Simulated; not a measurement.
# Co (Cobalt): field gradients as cell or settings change, part 2 of 3

Aim: follow the field gradients at the nuclei of Co (Cobalt) through further changes. The cell is a structure deposited in the COD. Its positions were relaxed in an earlier run. Planned: ions relaxed at fixed cell; functional r2SCAN at the relaxed positions; z stretched by -3 %, ions relaxed; z stretched by -2 %, ions relaxed.

DFT, PBE, plane-wave PAW, default files, scalar-relativistic, frozen cores, as far as a step names no other. Earlier steps stand in the parts before.

### Step 3. Functional r2SCAN at the relaxed positions

input.yaml

```yaml
crystal:
  lattice:
    - [2.5054, 0.0, 0.0]
    - [-1.2527, 2.1697400466, 0.0]
    - [0.0, 0.0, 4.0893]
  atoms:
    - { symbol: Co, position: [0.3333333333, 0.6666666667, 0.25], spin: 2.0 }
    - { symbol: Co, position: [0.6666666667, 0.3333333333, 0.75], spin: 2.0 }
magnetization:
  spin_polarized: true
kpoints:
  mp_grid: { grid: [21, 21, 11] }
scf:
  occupations: { method: fermi_dirac, width: 0.05 }
hamiltonian:
  xc: r2scan
  pseudopotentials: { kind: paw, frozen_core: stored }
output:
  forces: true
  stress: true
  populations: true
  efg: { quadrupole_moments_barn: { Co: 0.42 } }
```

Run with:

```bash
$ dft run input.yaml --threads 1 --pin off --max-ram 3072MiB --backend cpu --events-out ev --progress --plain --runs-dir out
```

What it wrote:

```text
Warning: RAYON_NUM_THREADS=1 ignored (pool sized by the plan → 1); use --threads N
Engine: dft, x86_64-unknown-linux-gnu
Pseudopotentials: kind: paw
Pseudopotential: Co, paw, valence charge 17, recommended cutoff 500 eV (meta_gga), Co.paw
Functional definition: r2SCAN
  parameter k0 = 0.174
  parameter k1 = 0.065
  parameter a1 = 4.9479
  exchange = r2scan_x(k0 = k0, k1 = k1, a1 = a1)
  correlation = r2scan_c
Crystal: 2 atoms, lattice volume = 22.230 Å³
Basis set: ecut = 500 eV, 573 PW (Γ), exchange–correlation on 80×80×120 points (64 copies of the dense FFT grid, shifted against one another)
Bands: 23, of which v1, the nominal top of the filled ones, is band 17 counted from 1 (16 counted from 0)
Symmetry: 24 space group operations
Space group: P63/mmc (ITA 194), of the structure as read, at distance tolerance 2.8e-5 Å
Magnetic group: BNS 194.263 (UNI 1493), of the structure as read, at distance tolerance 2.8e-5 Å
k-points: 288 of 4851
Non-local potential: Co, projectors of the file, l = 0: 3, l = 1: 2, l = 2: 3, l = 3: 1
PAW form: soft (Blöchl's): semilocal exchange-correlation on the pseudo side does not see the compensation charge
PAW frozen core: Co, as the file was generated: the input asks for it (`frozen_core: stored`)
PAW one-centre angular grid: Co, 590 points (default); XC on 160 Gauss nodes
Initial density: superposition of atomic densities (chi_scale 0.1, normalization cell)
Starting moments: Σ|m| = 4 μB on 2 of 2 sites
Initial wavefunctions: pseudopotential atomic-orbital guess
Functional: x = r2scan, c = r2scan; τ floored in thin density (d = 2e-4 eV/Å³)
SCF iter   1: F=—  HF=-10262.119202 eV  |F-HF|=—  |Δ(HF+E_count)|=         —  Δρ=1.02e-1 (↑1.22e-2 ↓1.02e-1)  dr2=1.68e0  dr2_τ=1.64e-2  dr2_m=4.36e-1  M=3.848 μB ∫|m|=4.079 μB  β_m=1.00  ethr=3.10e-3  ⟨swp⟩=5.5  Hψ=50494  notcnv=0
Mixer restart at iter 1: flushing history
preconditioner: auto → none  [metal: Δε(μ)=0.003 eV  Ē_g=9.552 eV  σ=0.050 eV  W_gap=0.02  n_scr=8 (ndim 8)  ℏωp=33.4 eV  f_vac=0.000  D(μ)=1.62/eV (n_scr^D=22)  sad-step TF]
SCF iter   2: F=—  HF=-10261.840899 eV  |F-HF|=—  |Δ(HF+E_count)|=   2.78e-1  Δρ=2.44e-2 (↑8.38e-3 ↓2.44e-2)  dr2=1.19e-1  dr2_τ=1.48e-2  dr2_m=3.41e-2  M=3.785 μB ∫|m|=4.252 μB  β_m=1.00  ethr=3.10e-3  ⟨swp⟩=2.2  Hψ=23902  notcnv=0  defer=444  κ⁻¹=1.0e0(r=1)
SCF iter   3: F=—  HF=-10262.362869 eV  |F-HF|=—  |Δ(HF+E_count)|=         —  Δρ=8.69e-3 (↑8.69e-3 ↓5.46e-3)  dr2=1.10e-2  dr2_τ=6.56e-4  dr2_m=1.80e-3  M=3.771 μB ∫|m|=4.358 μB  β_m=1.00  ethr=3.50e-4  ⟨swp⟩=2.1  Hψ=19597  notcnv=0  defer=444
Mixer restart at iter 3: flushing history
SCF iter   4: F=—  HF=-10262.625720 eV  |F-HF|=—  |Δ(HF+E_count)|=   2.63e-1  Δρ=7.47e-3 (↑4.86e-3 ↓7.47e-3)  dr2=1.09e-2  dr2_τ=3.89e-4  dr2_m=6.30e-4  M=3.731 μB ∫|m|=4.343 μB  β_m=1.00  ethr=3.23e-5  ⟨swp⟩=2.7  Hψ=26066  notcnv=0  defer=412  κ⁻¹=1.0e0(r=1)
SCF iter   5: F=—  HF=-10262.729377 eV  |F-HF|=—  |Δ(HF+E_count)|=   1.04e-1  Δρ=6.93e-3 (↑3.77e-3 ↓6.93e-3)  dr2=9.12e-3  dr2_τ=3.25e-4  dr2_m=7.89e-4  M=3.708 μB ∫|m|=4.331 μB  β_m=1.00  ethr=3.19e-5  ⟨swp⟩=2.6  Hψ=23645  notcnv=0  defer=393  κ⁻¹=2.3e-2(r=2)
SCF iter   6: F=—  HF=-10262.984521 eV  |F-HF|=—  |Δ(HF+E_count)|=   2.55e-1  Δρ=4.02e-3 (↑1.68e-3 ↓4.02e-3)  dr2=4.61e-3  dr2_τ=2.20e-5  dr2_m=3.73e-4  M=3.604 μB ∫|m|=4.266 μB  β_m=1.00  ethr=2.68e-5  ⟨swp⟩=2.4  Hψ=26980  notcnv=0  defer=386  κ⁻¹=1.7e-3(r=3)
SCF iter   7: F=—  HF=-10263.014242 eV  |F-HF|=—  |Δ(HF+E_count)|=   2.97e-2  Δρ=1.89e-3 (↑1.07e-3 ↓1.89e-3)  dr2=1.40e-3  dr2_τ=8.11e-6  dr2_m=4.43e-5  M=3.571 μB ∫|m|=4.239 μB  β_m=1.00  ethr=1.36e-5  ⟨swp⟩=2.3  Hψ=25869  notcnv=0  defer=317  κ⁻¹=1.6e-3(r=4)
SCF iter   8: F=—  HF=-10263.028867 eV  |F-HF|=—  |Δ(HF+E_count)|=   1.46e-2  Δρ=1.84e-4 (↑1.43e-4 ↓1.84e-4)  dr2=5.32e-6  dr2_τ=3.85e-7  dr2_m=1.41e-6  M=3.533 μB ∫|m|=4.205 μB  β_m=1.00  ethr=4.11e-6  ⟨swp⟩=2.0  Hψ=26675  notcnv=0  defer=317  κ⁻¹=1.5e-4(r=5)
SCF iter   9: F=—  HF=-10263.028737 eV  |F-HF|=—  |Δ(HF+E_count)|=   1.30e-4  Δρ=3.31e-4 (↑1.96e-4 ↓3.31e-4)  dr2=4.24e-6  dr2_τ=9.01e-8  dr2_m=1.36e-5  M=3.535 μB ∫|m|=4.205 μB  β_m=1.00  ethr=1.57e-8  ⟨swp⟩=2.0  Hψ=24120  notcnv=0  defer=304  κ⁻¹=4.8e-5(r=6)
SCF iter  10: F=—  HF=-10263.028832 eV  |F-HF|=—  |Δ(HF+E_count)|=   9.53e-5  Δρ=2.21e-4 (↑5.70e-5 ↓2.21e-4)  dr2=6.27e-6  dr2_τ=2.86e-8  dr2_m=3.16e-6  M=3.534 μB ∫|m|=4.203 μB  β_m=1.00  ethr=1.25e-8  ⟨swp⟩=1.5  Hψ=16518  notcnv=0  defer=304  κ⁻¹=7.7e-6(r=7)
SCF iter  11: F=—  HF=-10263.029195 eV  |F-HF|=—  |Δ(HF+E_count)|=   3.62e-4  Δρ=4.05e-5 (↑2.32e-5 ↓4.05e-5)  dr2=1.61e-7  dr2_τ=5.33e-9  dr2_m=5.43e-8  M=3.528 μB ∫|m|=4.197 μB  β_m=1.00  ethr=1.25e-8  ⟨swp⟩=2.6  Hψ=25138  notcnv=0  defer=304  κ⁻¹=6.1e-7(r=8)
SCF iter  12: F=—  HF=-10263.029201 eV  |F-HF|=—  |Δ(HF+E_count)|=   5.99e-6  Δρ=4.70e-5 (↑3.04e-5 ↓4.70e-5)  dr2=4.25e-8  dr2_τ=1.40e-8  dr2_m=2.59e-7  M=3.526 μB ∫|m|=4.193 μB  β_m=1.00  ethr=4.74e-10  ⟨swp⟩=3.2  Hψ=29171  notcnv=0  defer=304  κ⁻¹=1.3e-6(r=8)
SCF iter  13: F=—  HF=-10263.029204 eV  |F-HF|=—  |Δ(HF+E_count)|=   3.45e-6  Δρ=1.58e-5 (↑1.58e-5 ↓1.54e-5)  dr2=1.79e-8  dr2_τ=1.62e-9  dr2_m=3.52e-8  M=3.526 μB ∫|m|=4.194 μB  β_m=1.00  ethr=1.25e-10  ⟨swp⟩=2.0  Hψ=23264  notcnv=0  defer=304  κ⁻¹=7.7e-7(r=8)
SCF iter  14: F=—  HF=-10263.029209 eV  |F-HF|=—  |Δ(HF+E_count)|=   5.03e-6  Δρ=1.62e-5 (↑7.41e-6 ↓1.62e-5)  dr2=1.65e-8  dr2_τ=6.92e-10  dr2_m=2.33e-8  M=3.527 μB ∫|m|=4.195 μB  β_m=1.00  ethr=5.27e-11  ⟨swp⟩=3.0  Hψ=28052  notcnv=0  defer=304  κ⁻¹=3.7e-7(r=8)
SCF iter  15: F=—  HF=-10263.029209 eV  |F-HF|=—  |Δ(HF+E_count)|=   4.53e-8  Δρ=3.58e-6 (↑3.06e-6 ↓3.58e-6)  dr2=2.07e-9  dr2_τ=1.25e-10  dr2_m=7.79e-11  M=3.527 μB ∫|m|=4.195 μB  β_m=1.00  ethr=4.86e-11  ⟨swp⟩=2.3  Hψ=21625  notcnv=0  defer=304  κ⁻¹=1.3e-7(r=8)
SCF iter  16: F=—  HF=-10263.029209 eV  |F-HF|=—  |Δ(HF+E_count)|=   8.92e-8  Δρ=9.13e-7 (↑8.10e-7 ↓9.13e-7)  dr2=1.22e-10  dr2_τ=1.65e-11  dr2_m=3.81e-11  M=3.527 μB ∫|m|=4.195 μB  β_m=1.00  ethr=6.10e-12  ⟨swp⟩=2.5  Hψ=24463  notcnv=0  defer=304  κ⁻¹=7.6e-7(r=8)
SCF iter  17: F=-10263.029209 eV  HF=-10263.029209 eV  |F-HF|=4.87e-10  |Δ(HF+E_count)|=   3.87e-9  Δρ=2.24e-7 (↑2.24e-7 ↓2.04e-7)  dr2=1.97e-11  dr2_τ=7.18e-13  dr2_m=1.39e-12  M=3.527 μB ∫|m|=4.195 μB  ethr=1.00e-12  ⟨swp⟩=3.2  Hψ=42882  notcnv=0
SCF 1 converged in 17 iterations: F = -10263.029209 eV  dr2 = 1.97e-11
this state was not tested for a lower state beside it, because the mixer in use, unlike msr1, does not test its closes by its own steps (another_mixer; see scf.mixing.algorithm and scf.lower_state_search)
SCF converged after 17 iterations
Magnetization: 3.5267 μB (18.7633 up, 15.2367 down)
Absolute magnetization: 4.1983 μB (∫|ρ↑−ρ↓|, with the PAW one-centre terms)
Spin contamination: 0.1483 ħ² per cell (⟨S²⟩ above its minimum at these occupations)
Per-site moments (μB) at R_I (Å): [(1.9079713807793983, 1.0331405428306695), (1.9079713807793988, 1.0331405428306695)]
Free energy (F): -10263.029209 eV
Harris-Foulkes:  -10263.029209 eV  (|F-HF|=4.87e-10)
Internal energy: -10263.014836 eV  (E = F + TS)
E sigma→0 (E₀):  -10263.022023 eV
Entropy (-TS):   -0.014373 eV (-7.187 meV/atom)
Fermi energy:    18.244844 eV
--- Per-component energies (eV) ---
  E_band       = -555.797360
  E_kinetic    = 906.275559
  E_local      = -5736.441188  (includes V_loc(G=0)·N_el)
  E_nonlocal   = 911.435692
  E_hartree    = 2402.961867
  E_xc         = -314.640779
  E_vxc        = -458.955848  (∫ρ·V_xc dr)
  E_paw        = -3046.965680  (= ΣΔE_a)
  E_vpaw       = -1013.420999  (= ΣTr[D̂ρ^β])
  E_aug_tail   = 0.000076  (compensation charges beyond the density's cutoff)
  E_vtau       = 29.386005  (kinetic-family band-sum trace: ∫τ·v_τ [+ j·A + Jᵃ·Aᵃ] dr)
  E_ewald      = -5385.640382
  E_smearing   = -0.014373  (= −TS)
  E_closure    = 0.000000  (closes the sum)
  Σ components = -10263.029209   (vs F -10263.029209, Δ=0.00e0)
--- Forces (eV/Å), atoms counted from 1 ---
  atom   1  Co     0.00000000     0.00000000     0.00000000
  atom   2  Co     0.00000000    -0.00000000     0.00000000
  max |Σ_I F_I| component: 1.85e-17 eV/Å
--- Stress (GPa, compression-positive) ---
       -9.572680      -0.000000       0.000000
       -0.000000      -9.572680       0.000000
        0.000000       0.000000      -9.852647
  P = ⅓ Tr σ = -9.6660 GPa (-96.660 kbar)
--- PAW observables at the nuclei: V_zz in 10²¹ V/m², potentials from the cell's mean, atoms counted from 1 ---
  atom   1  Co V_zz =    -0.093802   η = 0.0000   by run symmetry: allowed   C_q = -0.9526 MHz
            electrostatic potential = -3392.484329 V   contact ρ = 114584.082996 e/Å³   contact ρ_s (e/Å³): all electrons -3.208754, valence +1.881286
  atom   2  Co V_zz =    -0.093802   η = 0.0000   by run symmetry: allowed   C_q = -0.9526 MHz
            electrostatic potential = -3392.484329 V   contact ρ = 114584.082996 e/Å³   contact ρ_s (e/Å³): all electrons -3.208754, valence +1.881286
--- Band table (eV; the first three rows and the last of 576) ---
  k-point 0 ↑: bands = ["-82.1566", "-82.1099", "-44.0971", "-43.8272", "-43.8272", "-43.8068", "-43.7858", "-43.7858", "8.9046", "12.5120", "14.8193", "14.8772", "14.8772", "15.1611", "15.1611", "15.4874", "15.4874", "16.5139", "16.5139", "17.8098", "23.9859", "40.5656", "42.8387"]
  k-point 1 ↑: bands = ["-82.1557", "-82.1108", "-44.0913", "-43.8263", "-43.8263", "-43.8127", "-43.7866", "-43.7866", "8.9885", "12.5020", "14.8000", "14.8546", "14.8546", "15.1401", "15.1401", "15.5374", "15.5374", "16.5096", "16.5096", "17.4271", "24.5271", "40.5414", "42.8096"]
  k-point 2 ↑: bands = ["-82.1529", "-82.1136", "-44.0743", "-43.8301", "-43.8239", "-43.8239", "-43.7891", "-43.7891", "9.2371", "12.4552", "14.7464", "14.8094", "14.8094", "15.0827", "15.0827", "15.6624", "15.6624", "16.4925", "16.4925", "16.5779", "25.8659", "40.2809", "41.2007"]
  k-point 287 ↓: bands = ["-79.0331", "-79.0331", "-41.0154", "-41.0154", "-40.9558", "-40.9415", "-40.8067", "-40.8067", "15.4657", "15.4664", "15.6399", "15.6399", "16.2899", "16.2899", "18.1014", "18.2917", "19.4726", "19.4726", "24.3887", "24.3887", "25.7418", "26.5329", "28.5788"]
--- Löwdin populations: 2 sites ---
  site symbol       q [e]    m [muB]
     0     Co     16.7563     1.8796
     1     Co     16.7563     1.8796
  spilling = 0.014333 (of n_electrons = 34.000000)
```

Wall time 2.5 min (1 thread of Intel Xeon at 2.50GHz (Skylake/Cascade Lake), shared host); peak memory 0.65 GiB.

At the end: no gap over 0.1 eV on the mesh, largest force 0.000 eV/Å, pressure -9.7 GPa, net moment 3.53 μB.

What changed since step 2 (V_zz in 10²¹ V/m²):

| site | atoms | V_zz, PBE, rigid cores | V_zz, r2SCAN, rigid cores | η, PBE, rigid cores | η, r2SCAN, rigid cores | m, PBE, rigid cores (μB) | m, r2SCAN, rigid cores (μB) |
| --- | --- | --- | --- | --- | --- | --- | --- |
| Co | 1, 2 | -0.073 | -0.094 | 0.00 | 0.00 | 1.71 | 1.91 |

(Part 2 of 3 ends here.)
